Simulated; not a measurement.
**InHCl2 (singlet): PBE, r2SCAN, B97M-V, PBE0, B3LYP, wB97M-V, HSE06, B2PLYP, RPA-PBE over displaced geometries, def2-SVP**

Aim: run InHCl2 (singlet) with these functionals over displaced geometries, and hold them against the top wave-function level at the same points.

The runs use an electronic-structure code, Gaussian basis; def2-SVP, all electrons in the functionals, frozen cores in the correlation of double hybrids and RPA.

To be run: PBE, r2SCAN, B97M-V, PBE0, B3LYP, wB97M-V, HSE06, B2PLYP, RPA-PBE, at charge 0, singlet; displaced geometry v1; displaced geometry v2 (not every functional at every point).

10 further runs of the same task are left out: 1 for a known fault of the program, 5 that didn't finish, 4 set aside as unsound or not needed.

### 1 The geometry

The geometry is a PBE0/def2-TZVP stationary point (not a proven minimum). No spin-orbit coupling is included. Elements past krypton take def2 core potentials.

4 atoms, charge 0, spin multiplicity 1.

Atoms are counted from 1 here; the program's logs count them from 0.

Bond lengths: In1–Cl2 2.313 Å, In1–Cl3 2.313 Å, In1–H4 1.694 Å. Angles: Cl2–In1–Cl3 112.2°, Cl2–In1–H4 123.9°, Cl3–In1–H4 123.9°.

No dispersion term is added; B97M-V, wB97M-V hold VV10 nonlocal correlation. B3LYP takes the VWN-RPA correlation. HSE06 is the plane-wave form.

The geometry shown and the zero of energy belong to the point charge 0, singlet. The yardstick, RCCSDT(Q), and other wave-function levels (R restricted, U unrestricted, valence and pair active spaces) come from earlier runs.

### 2 PBE, charge 0, singlet

in.yaml

```yaml
crystal:
  periodic: [false, false, false]
  atoms:
    - {symbol: In, position_ang: [0.000000, -0.480933, 0.000000]}
    - {symbol: Cl, position_ang: [0.000000, 0.809697, -1.919640]}
    - {symbol: Cl, position_ang: [0.000000, 0.809697, 1.919640]}
    - {symbol: H, position_ang: [0.000000, -2.175367, 0.000000]}
basis:
  gaussian: {orbitals: def2-SVP}
hamiltonian: {xc: {name: PBE}}
output: {orbitals: {seedname: orbitals}}
```

Launch:

```
> dft run in.yaml --threads 1 --pin off --events-out ev --progress --plain --max-ram 2393MiB
```

Log:

```text
Functional definition: PBE
  name "PBE"
  cite "Perdew, Burke & Ernzerhof, Phys. Rev. Lett. 77, 3865 (1996) doi:10.1103/PhysRevLett.77.3865"
  parent pbe
  parameter kappa = 0.804
  parameter beta = 0.06672455060314922
  exchange = pbe_x(kappa = kappa, mu = beta*pi^2/3)
  correlation = pbe_c(beta = beta)
764 factors; their error is unknown
mean field evaluation 1: about -30218.0738 eV, gradient 2.3e1 eV
mean field evaluation 2: about -30215.3144 eV, gradient 3.9e1 eV
mean field evaluation 4: about -30219.5792 eV, gradient 1.1e0 eV
mean field evaluation 8: about -30219.5532 eV, gradient 7.8e-3 eV
mean field -30219.55317447 eV, -1110.5480956128 hartree, gradient 3.2e-6 eV, S^2 0.000000; 0 other end points of the search recorded, 0 dependent functions left out
reference -30219.55321810 eV, -1110.5480972163 hartree; 28, 28 occupied and 39, 39 virtual orbitals, 764 factors
Total energy: -30219.55321810 eV, -1110.5480972163 hartree
```

Wall time 0.63 s (1 thread of Intel Xeon 6975P-C, shared host).

### 3 PBE, displaced geometry v1

in.yaml

```yaml
crystal:
  periodic: [false, false, false]
  atoms:
    - {symbol: In, position_ang: [-0.008490, -0.485958, 0.012455]}
    - {symbol: Cl, position_ang: [-0.009323, 0.788530, -1.918338]}
    - {symbol: Cl, position_ang: [0.038641, 0.847840, 1.878329]}
    - {symbol: H, position_ang: [-0.064136, -2.200039, -0.011509]}
basis:
  gaussian: {orbitals: def2-SVP}
hamiltonian: {xc: {name: PBE}}
output: {orbitals: {seedname: orbitals}}
```

The command is unchanged.

Log, cut to the lines that bear on the results:

```text
Functional definition: PBE
  name "PBE"
  cite "Perdew, Burke & Ernzerhof, Phys. Rev. Lett. 77, 3865 (1996) doi:10.1103/PhysRevLett.77.3865"
  parent pbe
[...]
764 factors; their error is unknown
[...]
mean field -30219.53859474 eV, -1110.5475598178 hartree, gradient 3.0e-5 eV, S^2 0.000000; 0 other end points of the search recorded, 0 dependent functions left out
reference -30219.53863831 eV, -1110.5475614189 hartree; 28, 28 occupied and 39, 39 virtual orbitals, 764 factors
Total energy: -30219.53863831 eV, -1110.5475614189 hartree
```

Wall time 0.63 s (1 thread of Intel Xeon 6975P-C, shared host).

From charge 0, singlet: +14.6 meV.

### 4 PBE, displaced geometry v2

in.yaml

```yaml
crystal:
  periodic: [false, false, false]
  atoms:
    - {symbol: In, position_ang: [0.048087, -0.477528, -0.002966]}
    - {symbol: Cl, position_ang: [-0.116787, 0.821475, -1.911012]}
    - {symbol: Cl, position_ang: [-0.040167, 0.789052, 1.920088]}
    - {symbol: H, position_ang: [0.042942, -2.251282, 0.018662]}
basis:
  gaussian: {orbitals: def2-SVP}
hamiltonian: {xc: {name: PBE}}
output: {orbitals: {seedname: orbitals}}
```

Same command.

Log, cut to the lines that bear on the results:

```text
Functional definition: PBE
  name "PBE"
  cite "Perdew, Burke & Ernzerhof, Phys. Rev. Lett. 77, 3865 (1996) doi:10.1103/PhysRevLett.77.3865"
  parent pbe
[...]
764 factors; their error is unknown
[...]
mean field -30219.52600098 eV, -1110.5470970056 hartree, gradient 4.5e-5 eV, S^2 0.000000; 0 other end points of the search recorded, 0 dependent functions left out
reference -30219.52604440 eV, -1110.5470986013 hartree; 28, 28 occupied and 39, 39 virtual orbitals, 764 factors
Total energy: -30219.52604440 eV, -1110.5470986013 hartree
```

It took 0.63 s on 1 thread of Intel Xeon 6975P-C, shared host.

From charge 0, singlet: +27.2 meV.

### 5 r2SCAN, charge 0, singlet

in.yaml

```yaml
crystal:
  periodic: [false, false, false]
  atoms:
    - {symbol: In, position_ang: [0.000000, -0.480933, 0.000000]}
    - {symbol: Cl, position_ang: [0.000000, 0.809697, -1.919640]}
    - {symbol: Cl, position_ang: [0.000000, 0.809697, 1.919640]}
    - {symbol: H, position_ang: [0.000000, -2.175367, 0.000000]}
basis:
  gaussian: {orbitals: def2-SVP}
hamiltonian: {xc: {name: r2SCAN}}
output: {forces: true}
```

The command is unchanged.

Log, cut to the lines that bear on the results:

```text
Functional definition: r2SCAN
  name "r2SCAN"
  cite "Furness, Kaplan, Ning, Perdew & Sun, J. Phys. Chem. Lett. 11, 8208 (2020) doi:10.1021/acs.jpclett.0c02405"
  cite "Furness, Kaplan, Ning, Perdew & Sun, J. Phys. Chem. Lett. 11, 9248 (2020) doi:10.1021/acs.jpclett.0c03077"
  parent r2scan
[...]
764 factors; their error is unknown
[...]
Total energy: -30230.36586270 eV, -1110.9454545764 hartree
Atom 0 at     0.000000    -0.480933     0.000000 Å, force     0.000000    -0.425020     0.000000 eV/Å
Atom 1 at     0.000000     0.809697    -1.919640 Å, force    -0.000000     0.257486    -0.379070 eV/Å
Atom 2 at     0.000000     0.809697     1.919640 Å, force    -0.000000     0.257486     0.379070 eV/Å
Atom 3 at     0.000000    -2.175367     0.000000 Å, force    -0.000000    -0.089953    -0.000000 eV/Å
Dipole moment:     0.000000    -0.521730    -0.000000 e Å
```

Wall time 1.7 s (1 thread of Intel Xeon 6975P-C, shared host).

### 6 r2SCAN, displaced geometry v1

in.yaml

```yaml
crystal:
  periodic: [false, false, false]
  atoms:
    - {symbol: In, position_ang: [-0.008490, -0.485958, 0.012455]}
    - {symbol: Cl, position_ang: [-0.009323, 0.788530, -1.918338]}
    - {symbol: Cl, position_ang: [0.038641, 0.847840, 1.878329]}
    - {symbol: H, position_ang: [-0.064136, -2.200039, -0.011509]}
basis:
  gaussian: {orbitals: def2-SVP}
hamiltonian: {xc: {name: r2SCAN}}
```

Launched as before.

Log, cut to the lines that bear on the results:

```text
Functional definition: r2SCAN
  name "r2SCAN"
  cite "Furness, Kaplan, Ning, Perdew & Sun, J. Phys. Chem. Lett. 11, 8208 (2020) doi:10.1021/acs.jpclett.0c02405"
  cite "Furness, Kaplan, Ning, Perdew & Sun, J. Phys. Chem. Lett. 11, 9248 (2020) doi:10.1021/acs.jpclett.0c03077"
  parent r2scan
[...]
764 factors; their error is unknown
[...]
mean field -30230.35173726 eV, -1110.9449354759 hartree, gradient 3.1e-5 eV, S^2 0.000000; 0 other end points of the search recorded, 0 dependent functions left out
reference -30230.35175095 eV, -1110.9449359791 hartree; 28, 28 occupied and 39, 39 virtual orbitals, 764 factors
Total energy: -30230.35175095 eV, -1110.9449359791 hartree
```

Run time: 1.5 s. Hardware: 1 thread of Intel Xeon 6975P-C, shared host.

From charge 0, singlet: +14.1 meV.

### 7 r2SCAN, displaced geometry v2

in.yaml

```yaml
crystal:
  periodic: [false, false, false]
  atoms:
    - {symbol: In, position_ang: [0.048087, -0.477528, -0.002966]}
    - {symbol: Cl, position_ang: [-0.116787, 0.821475, -1.911012]}
    - {symbol: Cl, position_ang: [-0.040167, 0.789052, 1.920088]}
    - {symbol: H, position_ang: [0.042942, -2.251282, 0.018662]}
basis:
  gaussian: {orbitals: def2-SVP}
hamiltonian: {xc: {name: r2SCAN}}
```

Same command.

Log, cut to the lines that bear on the results:

```text
Functional definition: r2SCAN
  name "r2SCAN"
  cite "Furness, Kaplan, Ning, Perdew & Sun, J. Phys. Chem. Lett. 11, 8208 (2020) doi:10.1021/acs.jpclett.0c02405"
  cite "Furness, Kaplan, Ning, Perdew & Sun, J. Phys. Chem. Lett. 11, 9248 (2020) doi:10.1021/acs.jpclett.0c03077"
  parent r2scan
[...]
764 factors; their error is unknown
[...]
mean field -30230.32368367 eV, -1110.9439045256 hartree, gradient 5.4e-5 eV, S^2 0.000000; 0 other end points of the search recorded, 0 dependent functions left out
reference -30230.32369728 eV, -1110.9439050257 hartree; 28, 28 occupied and 39, 39 virtual orbitals, 764 factors
Total energy: -30230.32369728 eV, -1110.9439050257 hartree
```

Run time: 1.5 s. Hardware: 1 thread of Intel Xeon 6975P-C, shared host.

From charge 0, singlet: +42.2 meV.

### 8 B97M-V, charge 0, singlet

in.yaml

```yaml
crystal:
  periodic: [false, false, false]
  atoms:
    - {symbol: In, position_ang: [0.000000, -0.480933, 0.000000]}
    - {symbol: Cl, position_ang: [0.000000, 0.809697, -1.919640]}
    - {symbol: Cl, position_ang: [0.000000, 0.809697, 1.919640]}
    - {symbol: H, position_ang: [0.000000, -2.175367, 0.000000]}
basis:
  gaussian: {orbitals: def2-SVP}
hamiltonian: {xc: {name: B97M-V}}
```

Same command.

Log, cut to the lines that bear on the results:

```text
Functional definition: B97M-V
  name "B97M-V"
  cite "Mardirossian & Head-Gordon, J. Chem. Phys. 142, 074111 (2015) doi:10.1063/1.4907719"
  cite "Becke, J. Chem. Phys. 107, 8554 (1997) doi:10.1063/1.475007"
  cite "Vydrov & Van Voorhis, J. Chem. Phys. 133, 244103 (2010) doi:10.1063/1.3521275"
  # Of w^i u^j: cxij and so on, Table III.
[...]
  gx(w, u) = cx00 + cx01*u + cx02*u^2 + (cx10 + cx11*u)*w
[...]
  gos(w, u) = cos00 + cos01*u + cos03*u^3 + cos10*w + cos32*w^3*u^2
[...]
      + integral(e_c_pw_mod_opposite_spin*gos(b97_w_opposite, b97_u_opposite)) + vv10(b, c)
764 factors; their error is unknown
[...]
mean field -30223.65170306 eV, -1110.6987137604 hartree, gradient 4.5e-5 eV, S^2 0.000000; 0 other end points of the search recorded, 0 dependent functions left out
reference -30223.65176608 eV, -1110.6987160764 hartree; 28, 28 occupied and 39, 39 virtual orbitals, 764 factors
Total energy: -30223.65176608 eV, -1110.6987160764 hartree
```

It took 2.6 s on 1 thread of Intel Xeon 6975P-C, shared host.

### 9 B97M-V, displaced geometry v1

in.yaml

```yaml
crystal:
  periodic: [false, false, false]
  atoms:
    - {symbol: In, position_ang: [-0.008490, -0.485958, 0.012455]}
    - {symbol: Cl, position_ang: [-0.009323, 0.788530, -1.918338]}
    - {symbol: Cl, position_ang: [0.038641, 0.847840, 1.878329]}
    - {symbol: H, position_ang: [-0.064136, -2.200039, -0.011509]}
basis:
  gaussian: {orbitals: def2-SVP}
hamiltonian: {xc: {name: B97M-V}}
```

Same command.

Log, cut to the lines that bear on the results:

```text
Functional definition: B97M-V
  name "B97M-V"
  cite "Mardirossian & Head-Gordon, J. Chem. Phys. 142, 074111 (2015) doi:10.1063/1.4907719"
  cite "Becke, J. Chem. Phys. 107, 8554 (1997) doi:10.1063/1.475007"
  cite "Vydrov & Van Voorhis, J. Chem. Phys. 133, 244103 (2010) doi:10.1063/1.3521275"
  # Of w^i u^j: cxij and so on, Table III.
[...]
  gx(w, u) = cx00 + cx01*u + cx02*u^2 + (cx10 + cx11*u)*w
[...]
  gos(w, u) = cos00 + cos01*u + cos03*u^3 + cos10*w + cos32*w^3*u^2
[...]
      + integral(e_c_pw_mod_opposite_spin*gos(b97_w_opposite, b97_u_opposite)) + vv10(b, c)
764 factors; their error is unknown
[...]
mean field -30223.63996869 eV, -1110.6982825305 hartree, gradient 1.8e-5 eV, S^2 0.000000; 0 other end points of the search recorded, 0 dependent functions left out
reference -30223.64003169 eV, -1110.6982848457 hartree; 28, 28 occupied and 39, 39 virtual orbitals, 764 factors
Total energy: -30223.64003169 eV, -1110.6982848457 hartree
```

It took 2.6 s on 1 thread of Intel Xeon 6975P-C, shared host.

From charge 0, singlet: +11.7 meV.

### 10 B97M-V, displaced geometry v2

in.yaml

```yaml
crystal:
  periodic: [false, false, false]
  atoms:
    - {symbol: In, position_ang: [0.048087, -0.477528, -0.002966]}
    - {symbol: Cl, position_ang: [-0.116787, 0.821475, -1.911012]}
    - {symbol: Cl, position_ang: [-0.040167, 0.789052, 1.920088]}
    - {symbol: H, position_ang: [0.042942, -2.251282, 0.018662]}
basis:
  gaussian: {orbitals: def2-SVP}
hamiltonian: {xc: {name: B97M-V}}
```

Launched as before.

Log, cut to the lines that bear on the results:

```text
Functional definition: B97M-V
  name "B97M-V"
  cite "Mardirossian & Head-Gordon, J. Chem. Phys. 142, 074111 (2015) doi:10.1063/1.4907719"
  cite "Becke, J. Chem. Phys. 107, 8554 (1997) doi:10.1063/1.475007"
  cite "Vydrov & Van Voorhis, J. Chem. Phys. 133, 244103 (2010) doi:10.1063/1.3521275"
  # Of w^i u^j: cxij and so on, Table III.
[...]
  gx(w, u) = cx00 + cx01*u + cx02*u^2 + (cx10 + cx11*u)*w
[...]
  gos(w, u) = cos00 + cos01*u + cos03*u^3 + cos10*w + cos32*w^3*u^2
[...]
      + integral(e_c_pw_mod_opposite_spin*gos(b97_w_opposite, b97_u_opposite)) + vv10(b, c)
764 factors; their error is unknown
[...]
mean field -30223.62584744 eV, -1110.6977635841 hartree, gradient 2.0e-5 eV, S^2 0.000000; 0 other end points of the search recorded, 0 dependent functions left out
reference -30223.62591030 eV, -1110.6977658940 hartree; 28, 28 occupied and 39, 39 virtual orbitals, 764 factors
Total energy: -30223.62591030 eV, -1110.6977658940 hartree
```

Run time: 2.6 s. Hardware: 1 thread of Intel Xeon 6975P-C, shared host.

From charge 0, singlet: +25.9 meV.

### 11 PBE0, charge 0, singlet

in.yaml

```yaml
crystal:
  periodic: [false, false, false]
  atoms:
    - {symbol: In, position_ang: [0.000000, -0.480933, 0.000000]}
    - {symbol: Cl, position_ang: [0.000000, 0.809697, -1.919640]}
    - {symbol: Cl, position_ang: [0.000000, 0.809697, 1.919640]}
    - {symbol: H, position_ang: [0.000000, -2.175367, 0.000000]}
basis:
  gaussian: {orbitals: def2-SVP}
hamiltonian: {xc: {name: PBE0}}
output: {forces: true, orbitals: {seedname: orbitals}}
```

Launched as before.

Log, cut to the lines that bear on the results:

```text
Functional definition: PBE0
  name "PBE0"
  cite "Adamo & Barone, J. Chem. Phys. 110, 6158 (1999) doi:10.1063/1.478522"
  cite "Perdew, Burke & Ernzerhof, Phys. Rev. Lett. 77, 3865 (1996) doi:10.1103/PhysRevLett.77.3865"
  parent pbe
[...]
706 factors; integrals over basis functions are off by at most 4.3e-4 eV
[...]
Total energy: -30221.72342555 eV, -1110.6278508692 hartree
Atom 0 at     0.000000    -0.480933     0.000000 Å, force     0.000000    -0.322453    -0.000000 eV/Å
Atom 1 at     0.000000     0.809697    -1.919640 Å, force    -0.000000     0.221551    -0.341847 eV/Å
Atom 2 at     0.000000     0.809697     1.919640 Å, force    -0.000000     0.221551     0.341847 eV/Å
Atom 3 at     0.000000    -2.175367     0.000000 Å, force    -0.000000    -0.120648     0.000000 eV/Å
Dipole moment:     0.000000    -0.519627     0.000000 e Å
```

Run time: 1.3 s. Hardware: 1 thread of Intel Xeon 6975P-C, shared host.

### 12 PBE0, displaced geometry v1

in.yaml

```yaml
crystal:
  periodic: [false, false, false]
  atoms:
    - {symbol: In, position_ang: [-0.008490, -0.485958, 0.012455]}
    - {symbol: Cl, position_ang: [-0.009323, 0.788530, -1.918338]}
    - {symbol: Cl, position_ang: [0.038641, 0.847840, 1.878329]}
    - {symbol: H, position_ang: [-0.064136, -2.200039, -0.011509]}
basis:
  gaussian: {orbitals: def2-SVP}
hamiltonian: {xc: {name: PBE0}}
output: {orbitals: {seedname: orbitals}}
```

The command is unchanged.

Log, cut to the lines that bear on the results:

```text
Functional definition: PBE0
  name "PBE0"
  cite "Adamo & Barone, J. Chem. Phys. 110, 6158 (1999) doi:10.1063/1.478522"
  cite "Perdew, Burke & Ernzerhof, Phys. Rev. Lett. 77, 3865 (1996) doi:10.1103/PhysRevLett.77.3865"
  parent pbe
[...]
706 factors; integrals over basis functions are off by at most 4.2e-4 eV
[...]
mean field -30221.71037016 eV, -1110.6273710923 hartree, gradient 1.8e-5 eV, S^2 0.000000; 0 other end points of the search recorded, 0 dependent functions left out
reference -30221.71040272 eV, -1110.6273722888 hartree; 28, 28 occupied and 39, 39 virtual orbitals, 706 factors
Total energy: -30221.71040272 eV, -1110.6273722888 hartree
```

Run time: 1.1 s. Hardware: 1 thread of Intel Xeon 6975P-C, shared host.

From charge 0, singlet: +13.0 meV.

### 13 PBE0, displaced geometry v2

in.yaml

```yaml
crystal:
  periodic: [false, false, false]
  atoms:
    - {symbol: In, position_ang: [0.048087, -0.477528, -0.002966]}
    - {symbol: Cl, position_ang: [-0.116787, 0.821475, -1.911012]}
    - {symbol: Cl, position_ang: [-0.040167, 0.789052, 1.920088]}
    - {symbol: H, position_ang: [0.042942, -2.251282, 0.018662]}
basis:
  gaussian: {orbitals: def2-SVP}
hamiltonian: {xc: {name: PBE0}}
output: {orbitals: {seedname: orbitals}}
```

Launched as before.

Log, cut to the lines that bear on the results:

```text
Functional definition: PBE0
  name "PBE0"
  cite "Adamo & Barone, J. Chem. Phys. 110, 6158 (1999) doi:10.1063/1.478522"
  cite "Perdew, Burke & Ernzerhof, Phys. Rev. Lett. 77, 3865 (1996) doi:10.1103/PhysRevLett.77.3865"
  parent pbe
[...]
706 factors; integrals over basis functions are off by at most 3.8e-4 eV
[...]
mean field -30221.68303323 eV, -1110.6263664785 hartree, gradient 1.7e-5 eV, S^2 0.000000; 0 other end points of the search recorded, 0 dependent functions left out
reference -30221.68306568 eV, -1110.6263676711 hartree; 28, 28 occupied and 39, 39 virtual orbitals, 706 factors
Total energy: -30221.68306568 eV, -1110.6263676711 hartree
```

It took 1.1 s on 1 thread of Intel Xeon 6975P-C, shared host.

From charge 0, singlet: +40.4 meV.

Orbitals, density, ELF and potential are computed afterwards from the orbital file.

Frontier orbitals at PBE0/def2-SVP, with the share of their density that lies nearest to each atom:

| orbital | energy (eV) | lies on |
| --- | --- | --- |
| HOMO | -8.77 | Cl2, Cl3 about 39 % each; H4 17 % |
| LUMO | -2.03 | In1 57 %; H4 18 %; Cl2, Cl3 about 13 % each |

ELF in a plane through or near 4 of the atoms.

Ten even steps from '0' (0.00) to '9' (1.00):
```
0000000000000000000000000000
0000000000000000000000000000
0000000000000000000000000000
0000000000000000123321000000
0000013444300002466654200000
0000246777620014688876420000
0002478788852025762158742000
0013686234752124745837853100
0024686262731221474378853000
0024688778614674257887742000
0002467764237437312344310000
0000133321124664211000000000
0000000000122233432000000000
0000000001379999985200000000
0000000002699999998300000000
0000000000599999996100000000
0000000000179999961000000000
0000000000002454200000000000
0000000000000000000000000000
0000000000000000000000000000
```
The map spans 9.2 Å across and 9.1 Å up, centred on the molecule. Atoms in the plane (x, y in Å): In1 (0.0, -0.2), Cl2 (-2.0, 0.9), Cl3 (1.8, 1.2), H4 (0.2, -2.0).

On the surface of density 0.002 e/bohr³ the electrostatic potential runs from -0.72 V near Cl2 to 3.22 V near In1.

### 14 B3LYP, charge 0, singlet

in.yaml

```yaml
crystal:
  periodic: [false, false, false]
  atoms:
    - {symbol: In, position_ang: [0.000000, -0.480933, 0.000000]}
    - {symbol: Cl, position_ang: [0.000000, 0.809697, -1.919640]}
    - {symbol: Cl, position_ang: [0.000000, 0.809697, 1.919640]}
    - {symbol: H, position_ang: [0.000000, -2.175367, 0.000000]}
basis:
  gaussian: {orbitals: def2-SVP}
hamiltonian: {xc: {name: B3LYP}}
```

Same command.

Log, cut to the lines that bear on the results:

```text
Functional definition: B3LYP
  name "B3LYP"
  cite "Stephens, Devlin, Chabalowski & Frisch, J. Phys. Chem. 98, 11623 (1994) doi:10.1021/j100096a001"
  cite "Becke, Phys. Rev. A 38, 3098 (1988) doi:10.1103/PhysRevA.38.3098"
  cite "Lee, Yang & Parr, Phys. Rev. B 37, 785 (1988) doi:10.1103/PhysRevB.37.785"
  cite "Vosko, Wilk & Nusair, Can. J. Phys. 58, 1200 (1980) doi:10.1139/p80-159"
[...]
706 factors; integrals over basis functions are off by at most 4.3e-4 eV
[...]
mean field -30232.48508809 eV, -1111.0233346730 hartree, gradient 7.9e-5 eV, S^2 0.000000; 0 other end points of the search recorded, 0 dependent functions left out
reference -30232.48532627 eV, -1111.0233434260 hartree; 28, 28 occupied and 39, 39 virtual orbitals, 706 factors
Total energy: -30232.48532627 eV, -1111.0233434260 hartree
```

Wall time 1 s (1 thread of Intel Xeon 6975P-C, shared host).

### 15 B3LYP, displaced geometry v1

in.yaml

```yaml
crystal:
  periodic: [false, false, false]
  atoms:
    - {symbol: In, position_ang: [-0.008490, -0.485958, 0.012455]}
    - {symbol: Cl, position_ang: [-0.009323, 0.788530, -1.918338]}
    - {symbol: Cl, position_ang: [0.038641, 0.847840, 1.878329]}
    - {symbol: H, position_ang: [-0.064136, -2.200039, -0.011509]}
basis:
  gaussian: {orbitals: def2-SVP}
hamiltonian: {xc: {name: B3LYP}}
```

The command is unchanged.

Log, cut to the lines that bear on the results:

```text
Functional definition: B3LYP
  name "B3LYP"
  cite "Stephens, Devlin, Chabalowski & Frisch, J. Phys. Chem. 98, 11623 (1994) doi:10.1021/j100096a001"
  cite "Becke, Phys. Rev. A 38, 3098 (1988) doi:10.1103/PhysRevA.38.3098"
  cite "Lee, Yang & Parr, Phys. Rev. B 37, 785 (1988) doi:10.1103/PhysRevB.37.785"
  cite "Vosko, Wilk & Nusair, Can. J. Phys. 58, 1200 (1980) doi:10.1139/p80-159"
[...]
706 factors; integrals over basis functions are off by at most 4.2e-4 eV
[...]
mean field -30232.46851247 eV, -1111.0227255300 hartree, gradient 6.6e-5 eV, S^2 0.000000; 0 other end points of the search recorded, 0 dependent functions left out
reference -30232.46875014 eV, -1111.0227342643 hartree; 28, 28 occupied and 39, 39 virtual orbitals, 706 factors
Total energy: -30232.46875014 eV, -1111.0227342643 hartree
```

It took 0.99 s on 1 thread of Intel Xeon 6975P-C, shared host.

From charge 0, singlet: +16.6 meV.

[end of part 1 of 2]
